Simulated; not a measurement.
# InCo3N: a trial structure relaxed

Where does InCo3N go from the start given, structure listed in a database for this formula (Pm-3m, No. 221)?

Program: an electronic-structure code. Level of theory: DFT PBE, scalar-relativistic, plane waves, PAW. These are calculated values, not measurements.

## (1) The structure to begin with

Symmetry: Pm-3m, No. 221, cubic system. The conventional cell has a = 3.827 Å, b = 3.827 Å, c = 3.827 Å, α = 90.00°, β = 90.00°, γ = 90.00°. In (site symmetry m-3m) is surrounded by 12 Co at 2.71 Å. Around Co (site symmetry 4/mmm) lie 2 N at 1.91 Å. N (site symmetry m-3m) is surrounded by 6 Co at 1.91 Å.

Coordinates:

```xyz
5
Lattice="3.8271 0.0000 0.0000 0.0000 3.8271 0.0000 0.0000 0.0000 3.8271" Properties=species:S:1:pos:R:3 pbc="T T T"
In    0.0000    0.0000    0.0000
Co    1.9136    1.9136    0.0000
Co    1.9136    0.0000    1.9136
Co    0.0000    1.9136    1.9136
N     1.9136    1.9136    1.9136
```

## (2) Probe: one point at the start

input.yaml reads:

```yaml
crystal:
  lattice:
    - [3.8271013967, 0.0, 0.0]
    - [0.0, 3.8271013967, 0.0]
    - [0.0, 0.0, 3.8271013967]
  atoms:
    - { symbol: In, position: [0.0, 0.0, 0.0] }
    - { symbol: Co, position: [0.5, 0.5, 0.0], spin: 3.0 }
    - { symbol: Co, position: [0.5, 0.0, 0.5], spin: 3.0 }
    - { symbol: Co, position: [0.0, 0.5, 0.5], spin: 3.0 }
    - { symbol: "N", position: [0.5, 0.5, 0.5] }
basis:
  ecutwfc: 420
kpoints:
  mp_grid: { grid: [6, 6, 6] }
hamiltonian:
  xc: pbe
scf:
  occupations: { method: gaussian, width: 0.1 }
  lower_state_search: "off"
output:
  forces: true
  stress: true
  eigenvalues: true
  populations: true
magnetization:
  spin_polarized: true
```

Started as:

```console
$ dft run input.yaml --threads 1 --pin off --max-ram 2560MiB --backend cpu --events-out ev --progress --plain --runs-dir out
```

Log, cut to the lines that bear on the results:

```text
Warning: RAYON_NUM_THREADS=1 ignored (pool sized by the plan → 1); use --threads N
[...]
Pseudopotentials: kind: paw
Pseudopotential: In, paw, valence charge 13, recommended cutoff 420 eV (normal), In.paw
Pseudopotential: Co, paw, valence charge 17, recommended cutoff 420 eV (normal), Co.paw
Pseudopotential: N, paw, valence charge 5, recommended cutoff 420 eV (normal), N.paw
Functional definition: PBE
[...]
Crystal: 5 atoms, lattice volume = 56.054 Å³
Basis set: ecut = 420 eV, 1045 PW (Γ), exchange–correlation on 54×54×54 points (8 copies of the dense FFT grid, shifted against one another)
Bands: 47, of which v1, the nominal top of the filled ones, is band 35 counted from 1 (34 counted from 0)
Symmetry: 48 space group operations
Space group: Pm-3m (ITA 221), of the structure as read, at distance tolerance 3.8e-5 Å
Magnetic group: BNS 221.92 (UNI 1594), of the structure as read, at distance tolerance 3.8e-5 Å
k-points: 20 of 216
[...]
Starting moments: Σ|m| = 9 μB on 3 of 5 sites
[...]
SCF iter   1: F=—  HF=-21360.450072 eV  |F-HF|=—  |Δ(HF+E_count)|=         —  Δρ=2.34e-1 (↑8.78e-2 ↓2.34e-1)  dr2=1.12e1  dr2_m=1.25e1  M=3.620 μB ∫|m|=4.278 μB  β_m=0.30  ethr=3.10e-3  ⟨swp⟩=6.1  Hψ=6560  notcnv=0  defer=22
[...]
spin=Collinear: Kerker preconditioning applied to the charge; magnetization (m = ρ↑ − ρ↓) channel mixes plain (no charge-response kernel on spin).
[...]
SCF converged after 12 iterations
Magnetization: 2.7007 μB (35.8504 up, 33.1496 down)
Absolute magnetization: 3.0409 μB (∫|ρ↑−ρ↓|, with the PAW one-centre terms)
Spin contamination: 0.0448 ħ² per cell (⟨S²⟩ above its minimum at these occupations)
Per-site moments (μB) at R_I (Å): [(-0.035502392404628554, 1.1162948568317193), (0.8641929145953781, 0.789339663069375), (0.864192914595378, 0.789339663069375), (0.8641929145953786, 0.789339663069375), (0.10836112158329658, 0.789339663069375)]
Free energy (F): -21360.423079 eV
[...]
E sigma→0 (E₀):  -21360.416725 eV
Entropy (-TS):   -0.012708 eV (-2.542 meV/atom)
Fermi energy:    17.651511 eV
[...]
--- Forces (eV/Å), atoms counted from 1 ---
  atom   1  In    -0.00000000     0.00000000    -0.00000000
  atom   2  Co     0.00000000    -0.00000000    -0.00000000
  atom   3  Co     0.00000000    -0.00000000    -0.00000000
  atom   4  Co     0.00000000     0.00000000    -0.00000000
  atom   5  N      0.00000000     0.00000000     0.00000000
[...]
--- Stress (GPa, compression-positive) ---
        3.197643       0.000000       0.000000
        0.000000       3.197643       0.000000
        0.000000       0.000000       3.197643
  P = ⅓ Tr σ = 3.1976 GPa (31.976 kbar)
--- Band table (eV; the first three rows and the last of 40) ---
[...]
--- Löwdin populations: 5 sites ---
  site symbol       q [e]    m [muB]
     0     In     13.6175    -0.0887
     1     Co     16.4080     0.8955
     2     Co     16.4080     0.8955
     3     Co     16.4080     0.8955
     4      N      5.7809     0.1595
  spilling = 0.005473 (of n_electrons = 69.000000)
```

It took 13 s on 1 thread of Arm Neoverse V1, shared host; peak memory 0.39 GiB.

Site by site:

```
atom  moment in the atom's sphere (μB)  Löwdin electrons
 In1                             -0.04             13.62
 Co2                              0.86             16.41
 Co3                              0.86             16.41
 Co4                              0.86             16.41
  N5                              0.11              5.78
```

The Löwdin counts miss 0.38 of the 69 electrons, which the atomic orbitals do not span, so they are no charges.

From the probe: pressure 3.2 GPa, largest force 0.00 eV/Å, gap on this mesh none (metal). By this gap the next run takes a mesh of 10×10×10.

## (3) The relaxation

input.yaml reads:

```yaml
crystal:
  lattice:
    - [3.8271013967, 0.0, 0.0]
    - [0.0, 3.8271013967, 0.0]
    - [0.0, 0.0, 3.8271013967]
  atoms:
    - { symbol: In, position: [0.0, 0.0, 0.0] }
    - { symbol: Co, position: [0.5, 0.5, 0.0], spin: 0.95 }
    - { symbol: Co, position: [0.5, 0.0, 0.5], spin: 0.95 }
    - { symbol: Co, position: [0.0, 0.5, 0.5], spin: 0.95 }
    - { symbol: "N", position: [0.5, 0.5, 0.5], spin: 0.12 }
basis:
  ecutwfc: 420
kpoints:
  mp_grid: { grid: [10, 10, 10] }
hamiltonian:
  xc: pbe
scf:
  occupations: { method: gaussian, width: 0.1 }
output:
  forces: true
  stress: true
  eigenvalues: true
  populations: true
magnetization:
  spin_polarized: true
relax:
  adjacent_minimum: "off"
  f_tol: 0.01
  max_steps: 80
  cell: { stress_tol: 0.05 }
```

Started as:

```console
$ dft run input.yaml --threads 1 --pin off --max-ram 2560MiB --backend cpu --events-out ev --progress --plain --runs-dir out
```

Log:

```text
Warning: RAYON_NUM_THREADS=1 ignored (pool sized by the plan → 1); use --threads N
Engine: dft, aarch64-unknown-linux-gnu
[... 5 set-up lines as earlier in the session ...]
  parameter kappa = 0.804
  parameter beta = 0.06672455060314922
  exchange = pbe_x(kappa = kappa, mu = beta*pi^2/3)
  correlation = pbe_c(beta = beta)
Crystal: 5 atoms, lattice volume = 56.054 Å³
Basis set: ecut = 420 eV, 1045 PW (Γ), exchange–correlation on 54×54×54 points (8 copies of the dense FFT grid, shifted against one another)
Bands: 44, of which v1, the nominal top of the filled ones, is band 35 counted from 1 (34 counted from 0)
[... 2 set-up lines as earlier in the session ...]
Magnetic group: BNS 221.92 (UNI 1594), of the structure as read, at distance tolerance 3.8e-5 Å
k-points: 56 of 1000
Non-local potential: In, projectors of the file, l = 0: 2, l = 1: 2, l = 2: 2, l = 3: 2
Non-local potential: Co, projectors of the file, l = 0: 3, l = 1: 2, l = 2: 3, l = 3: 1
Non-local potential: N, projectors of the file, l = 0: 2, l = 1: 2, l = 2: 1
PAW form: soft (Blöchl's): semilocal exchange-correlation on the pseudo side does not see the compensation charge
PAW one-centre angular grid: In, 590 points (default); XC on 64 Gauss nodes
PAW one-centre angular grid: Co, 590 points (default); XC on 64 Gauss nodes
PAW one-centre angular grid: N, 110 points (default); XC on 64 Gauss nodes
Initial density: superposition of atomic densities (chi_scale 0.1, normalization cell, long waves kept (reshape's long-wave potential 0.01 eV rms))
Starting moments: Σ|m| = 2.97 μB on 4 of 5 sites
Initial wavefunctions: pseudopotential atomic-orbital guess
Functional: x = pbe(κ = 0.804, μ = 0.2195149727645171), c = pbe(β = 0.06672455060314922)
SCF iter   1: F=—  HF=-21351.241224 eV  |F-HF|=—  |Δ(HF+E_count)|=         —  Δρ=5.10e-2 (↑5.10e-2 ↓3.98e-2)  dr2=2.88e0  dr2_m=1.54e-1  M=2.673 μB ∫|m|=2.899 μB  β_m=0.30  ethr=3.10e-3  ⟨swp⟩=5.9  Hψ=16205  notcnv=0  defer=55
Mixer restart at iter 1: flushing history
preconditioner: auto → Kerker (q_TF=auto, 2.824 Å⁻¹)  [metal: Δε(μ)=0.017 eV  Ē_g=10.295 eV  σ=0.100 eV  W_gap=0.10  n_scr=18 (ndim 8)  ℏωp=33.3 eV  f_vac=0.000  D(μ)=3.21/eV (n_scr^D=26)]
spin=Collinear: Kerker preconditioning applied to the charge; magnetization (m = ρ↑ − ρ↓) channel mixes plain (no charge-response kernel on spin).
SCF iter   2: F=—  HF=-21354.964788 eV  |F-HF|=—  |Δ(HF+E_count)|=    3.72e0  Δρ=3.21e-2 (↑3.21e-2 ↓2.71e-2)  dr2=1.19e0  dr2_m=8.38e-2  M=2.692 μB ∫|m|=2.933 μB  β_m=0.55  ethr=3.10e-3  ⟨swp⟩=2.2  Hψ=7036  notcnv=0  defer=336
SCF iter   3: F=—  HF=-21359.958329 eV  |F-HF|=—  |Δ(HF+E_count)|=    4.99e0  Δρ=1.59e-2 (↑1.59e-2 ↓1.16e-2)  dr2=5.47e-1  dr2_m=8.41e-3  M=2.736 μB ∫|m|=3.021 μB  β_m=0.77  ethr=1.73e-3  ⟨swp⟩=2.1  Hψ=7462  notcnv=0  defer=338
SCF iter   4: F=—  HF=-21360.463524 eV  |F-HF|=—  |Δ(HF+E_count)|=   5.05e-1  Δρ=8.38e-3 (↑8.28e-3 ↓8.38e-3)  dr2=1.97e-1  dr2_m=1.54e-3  M=2.751 μB ∫|m|=3.056 μB  β_m=0.89  ethr=7.92e-4  ⟨swp⟩=2.3  Hψ=7938  notcnv=0  defer=339
SCF iter   5: F=—  HF=-21360.435702 eV  |F-HF|=—  |Δ(HF+E_count)|=         —  Δρ=3.99e-3 (↑2.74e-3 ↓3.99e-3)  dr2=2.88e-2  dr2_m=2.73e-3  M=2.802 μB ∫|m|=3.123 μB  β_m=0.89  ethr=2.86e-4  ⟨swp⟩=2.0  Hψ=7623  notcnv=0  defer=339
Mixer restart at iter 5: flushing history
SCF iter   6: F=—  HF=-21360.427455 eV  |F-HF|=—  |Δ(HF+E_count)|=   8.25e-3  Δρ=1.73e-3 (↑1.42e-3 ↓1.73e-3)  dr2=8.28e-3  dr2_m=4.96e-4  M=2.813 μB ∫|m|=3.142 μB  β_m=0.94  ethr=4.17e-5  ⟨swp⟩=1.0  Hψ=5816  notcnv=0  defer=339
SCF iter   7: F=—  HF=-21360.425520 eV  |F-HF|=—  |Δ(HF+E_count)|=   1.93e-3  Δρ=1.13e-3 (↑1.12e-3 ↓1.13e-3)  dr2=1.37e-3  dr2_m=3.01e-6  M=2.820 μB ∫|m|=3.152 μB  β_m=0.79  ethr=1.20e-5  ⟨swp⟩=2.0  Hψ=6348  notcnv=0  defer=346
SCF iter   8: F=—  HF=-21360.425225 eV  |F-HF|=—  |Δ(HF+E_count)|=   2.96e-4  Δρ=5.70e-4 (↑4.45e-4 ↓5.70e-4)  dr2=3.10e-4  dr2_m=3.94e-6  M=2.821 μB ∫|m|=3.154 μB  β_m=0.75  ethr=1.98e-6  ⟨swp⟩=2.0  Hψ=8804  notcnv=0  defer=346
SCF iter   9: F=—  HF=-21360.425230 eV  |F-HF|=—  |Δ(HF+E_count)|=   5.39e-6  Δρ=1.86e-4 (↑1.35e-4 ↓1.86e-4)  dr2=3.55e-5  dr2_m=6.36e-7  M=2.820 μB ∫|m|=3.153 μB  β_m=0.85  ethr=4.49e-7  ⟨swp⟩=2.0  Hψ=7402  notcnv=0  defer=346
SCF iter  10: F=—  HF=-21360.425036 eV  |F-HF|=—  |Δ(HF+E_count)|=   1.94e-4  Δρ=3.94e-5 (↑3.94e-5 ↓2.95e-5)  dr2=1.66e-6  dr2_m=5.09e-8  M=2.820 μB ∫|m|=3.153 μB  β_m=0.92  ethr=5.14e-8  ⟨swp⟩=2.0  Hψ=7449  notcnv=0  defer=346
SCF iter  11: F=—  HF=-21360.425036 eV  |F-HF|=—  |Δ(HF+E_count)|=   1.00e-7  Δρ=2.43e-5 (↑1.14e-5 ↓2.43e-5)  dr2=5.06e-7  dr2_m=2.76e-8  M=2.820 μB ∫|m|=3.153 μB  β_m=0.96  ethr=2.41e-9  ⟨swp⟩=2.3  Hψ=7505  notcnv=0  defer=346
SCF iter  12: F=—  HF=-21360.425036 eV  |F-HF|=—  |Δ(HF+E_count)|=   2.13e-8  Δρ=4.00e-6 (↑3.56e-6 ↓4.00e-6)  dr2=2.15e-8  dr2_m=1.03e-10  M=2.820 μB ∫|m|=3.153 μB  β_m=0.90  ethr=7.34e-10  ⟨swp⟩=2.0  Hψ=5970  notcnv=0  defer=346
SCF iter  13: F=-21360.425036 eV  HF=-21360.425036 eV  |F-HF|=1.60e-8  |Δ(HF+E_count)|=   1.98e-9  Δρ=4.46e-6 (↑3.62e-6 ↓4.46e-6)  dr2=2.12e-8  dr2_m=1.22e-10  M=2.820 μB ∫|m|=3.153 μB  ethr=3.12e-11  ⟨swp⟩=7.7  Hψ=19595  notcnv=0
SCF 1 converged in 13 iterations: F = -21360.425036 eV  dr2 = 2.12e-8
relax step   1: F+E_penalty+E_count = -21360.42503609 eV  Δ(F+E_penalty+E_count) = +0.000e0 eV  max|allowed force component| = 1.173e-28 eV/Å  Δτ_max = 0.0000 Å  P = +3.454 GPa  Ω = 56.054 Å³  (13 SCF iters, dr2 threshold 1.00e-7 eV, accepted)
[... 17 lines left out ...]
relax step   2: F+E_penalty+E_count = -21360.43248010 eV  Δ(F+E_penalty+E_count) = -7.444e-3 eV  max|allowed force component| = 6.771e-29 eV/Å  Δτ_max = 0.0000 Å  P = +1.267 GPa  Ω = 56.640 Å³  energy of the carried Pulay correction = -1.135e-3 eV  (9 SCF iters, dr2 threshold 5.00e-7 eV, accepted)
[... 13 lines left out ...]
relax step   3: F+E_penalty+E_count = -21360.43320705 eV  Δ(F+E_penalty+E_count) = -7.269e-4 eV  max|allowed force component| = 4.970e-29 eV/Å  Δτ_max = 0.0000 Å  P = +0.034 GPa  Ω = 56.984 Å³  energy of the carried Pulay correction = -1.799e-3 eV  (9 SCF iters, dr2 threshold 5.00e-7 eV, accepted)
[... 14 lines left out ...]
relax step   4: F+E_penalty+E_count = -21360.43515655 eV  Δ(F+E_penalty+E_count) = -1.950e-3 eV  max|allowed force component| = 5.654e-29 eV/Å  Δτ_max = 0.0000 Å  P = +0.076 GPa  Ω = 56.984 Å³  stress off target by 7.63e-2 GPa  SCF on the basis re-selected at this cell (its energy is not comparable with the rows above)  (10 SCF iters)
[... 13 lines left out ...]
relax step   5: F+E_penalty+E_count = -21360.43512090 eV  Δ(F+E_penalty+E_count) = +3.565e-5 eV  max|allowed force component| = 3.171e-29 eV/Å  Δτ_max = 0.0000 Å  P = +0.002 GPa  Ω = 57.006 Å³  energy of the carried Pulay correction = -4.087e-5 eV  (8 SCF iters, dr2 threshold 1.46e-8 eV, accepted)
[... 11 lines left out ...]
relax step   6: F+E_penalty+E_count = -21360.43512091 eV  Δ(F+E_penalty+E_count) = -3.442e-9 eV  max|allowed force component| = 4.344e-29 eV/Å  Δτ_max = 0.0000 Å  P = +0.003 GPa  Ω = 57.006 Å³  stress off target by 2.68e-3 GPa  SCF on the basis re-selected at this cell (its energy is not comparable with the rows above)  (7 SCF iters)
basis re-selected at this cell: Δ(F+E_penalty+E_count) = -3.442e-9 eV, ΔP = +0.001 GPa vs the last step (what re-selecting the basis moved, of the pressure what is left beyond the Pulay correction that the steps carried, after the strain that the cell walked since its last selection, with what the two solves' SCF thresholds leave and, on support functions, any second-order correction that the steps lacked; it is no measure of the basis error at this ecutwfc). This SCF's stress stands 2.68e-3 GPa from its target on what of the cell is left free (relax.cell.stress_tol is 5.00e-2 GPa) and its largest allowed force component is 4.34e-29 eV/Å (relax.f_tol is 1.00e-2 eV/Å): within both
SCF converged after 7 iterations
Magnetization: 2.8732 μB (35.9366 up, 33.0634 down)
Absolute magnetization: 3.2183 μB (∫|ρ↑−ρ↓|, with the PAW one-centre terms)
Spin contamination: 0.0444 ħ² per cell (⟨S²⟩ above its minimum at these occupations)
Per-site moments (μB) at R_I (Å): [(-0.03550274561667721, 1.1225741777588019), (0.9183448490426144, 0.7937798134781616), (0.9183448490426145, 0.7937798134781616), (0.9183448490426145, 0.7937798134781616), (0.11257003007169, 0.7937798134781616)]
Free energy (F): -21360.435121 eV
Harris-Foulkes:  -21360.435121 eV  (|F-HF|=2.55e-11)
Internal energy: -21360.422430 eV  (E = F + TS)
E sigma→0 (E₀):  -21360.428775 eV
Entropy (-TS):   -0.012691 eV (-2.538 meV/atom)
Fermi energy:    17.272652 eV
--- Per-component energies (eV) ---
  E_band       = -708.012189
  E_kinetic    = 1735.678865
  E_local      = -10453.300705  (includes V_loc(G=0)·N_el)
  E_nonlocal   = 1793.016190
  E_hartree    = 4405.710425
  E_xc         = -751.074143
  E_vxc        = -789.901637  (∫ρ·V_xc dr)
  E_paw        = -8837.602117  (= ΣΔE_a)
  E_vpaw       = -1804.926863  (= ΣTr[D̂ρ^β])
  E_aug_tail   = 0.000484  (compensation charges beyond the density's cutoff)
  E_ewald      = -9252.851430
  E_smearing   = -0.012691  (= −TS)
  E_closure    = 0.000000  (closes the sum)
  Σ components = -21360.435121   (vs F -21360.435121, Δ=0.00e0)
--- Forces (eV/Å), atoms counted from 1 ---
  atom   1  In     0.00000000     0.00000000     0.00000000
  atom   2  Co     0.00000000    -0.00000000    -0.00000000
  atom   3  Co    -0.00000000     0.00000000     0.00000000
  atom   4  Co     0.00000000    -0.00000000     0.00000000
  atom   5  N      0.00000000    -0.00000000    -0.00000000
  max |Σ_I F_I| component: 3.63e-29 eV/Å
--- Stress (GPa, compression-positive) ---
        0.002681       0.000000      -0.000000
       -0.000000       0.002681       0.000000
        0.000000       0.000000       0.002681
  P = ⅓ Tr σ = 0.0027 GPa (0.027 kbar)
--- Band table (eV; the first three rows and the last of 112) ---
  k-point 0 ↑: bands = ["-78.2734", "-78.2556", "-78.2556", "-42.0687", "-42.0687", "-42.0687", "-41.3273", "-41.3273", "-41.3273", "-41.3173", "-41.3173", "-41.3173", "-0.1604", "2.6033", "2.6033", "2.6941", "2.6941", "2.6941", "8.3922", "11.8980", "11.8980", "11.8980", "13.6138", "13.6138", "13.6138", "14.1589", "14.1589", "15.6833", "15.6833", "15.9790", "15.9790", "15.9790", "16.2618", "16.2618", "16.2618", "16.6175", "18.4639", "19.7162", "19.7162", "19.7162", "22.7846", "22.7846", "26.5168", "27.6684"]
[... 3 lines left out ...]
--- Relaxed structure (4 steps of the walk, 4 accepted, 2 SCFs on fresh bases) ---
  F+E_penalty+E_count = -21360.43512091 eV   max|allowed force component| = 4.344e-29 eV/Å   (the final SCF, on the basis selected at the relaxed cell)
  cell:  # Å, volume = 57.0057 Å³
    - [3.8486293986819957, -1.5246945393065616e-34, -8.024708101613482e-35]
    - [-2.1666711874356403e-34, 3.8486293986819957, 0.0]
    - [-4.81482486096809e-35, 0.0, 3.8486293986819957]
  atoms:
    - { symbol: In, position: [1.507082867753984e-36, -1.965760262986838e-38, 1.76918423603261e-37] }
    - { symbol: Co, position: [0.5, 0.5, 4.586773945848973e-38] }
    - { symbol: Co, position: [0.5, -1.1794561567217874e-37, 0.5] }
    - { symbol: Co, position: [-6.552534199996967e-38, 0.5, 0.5] }
    - { symbol: N, position: [0.5, 0.5, 0.5] }
--- Löwdin populations: 5 sites ---
  site symbol       q [e]    m [muB]
     0     In     13.6318    -0.0854
     1     Co     16.3990     0.9506
     2     Co     16.3990     0.9506
     3     Co     16.3990     0.9506
     4      N      5.7922     0.1653
  spilling = 0.005495 (of n_electrons = 69.000000)
```

Run time: 2.7 min. Hardware: 1 thread of Arm Neoverse V1, shared host; peak memory 0.52 GiB.

Relaxation path:

| step | energy from step 1 (eV/cell) | largest force component (eV/Å) | pressure (GPa) | volume (Å³) |
| --- | --- | --- | --- | --- |
| 1 | 0.0000 | 0.0000 | 3.45 | 56.05 |
| 2 | -0.0074 | 0.0000 | 1.27 | 56.64 |
| 3 | -0.0082 | 0.0000 | 0.03 | 56.98 |
| 4 | -0.0101 | 0.0000 | 0.08 | 56.98 |
| 5 | -0.0101 | 0.0000 | 0.00 | 57.01 |
| 6 | -0.0101 | 0.0000 | 0.00 | 57.01 |

Step 1 is the start. Steps 4, 6 each repeat the geometry before them on a plane-wave basis chosen anew, so the energy can jump there without any move.

|  | before | after | change |
| --- | --- | --- | --- |
| a (Å) | 3.827 | 3.849 | +0.6 % |
| b (Å) | 3.827 | 3.849 | +0.6 % |
| c (Å) | 3.827 | 3.849 | +0.6 % |
| volume (Å³/atom) | 11.21 | 11.40 | +1.7 % |
| shortest distance (Å) | 1.914 | 1.924 | +0.6 % |
| space group (0.01 Å) | Pm-3m | Pm-3m | same |

The run keeps the 48 symmetry operations of the start, so it could not have lowered the symmetry.

Per atom:

```
atom  moment in the atom's sphere (μB)  Löwdin electrons
 In1                             -0.04             13.63
 Co2                              0.92             16.40
 Co3                              0.92             16.40
 Co4                              0.92             16.40
  N5                              0.11              5.79
```

The Löwdin counts miss 0.38 of the 69 electrons, which the atomic orbitals do not span, so they are no charges.

[end of part 1 of 2]
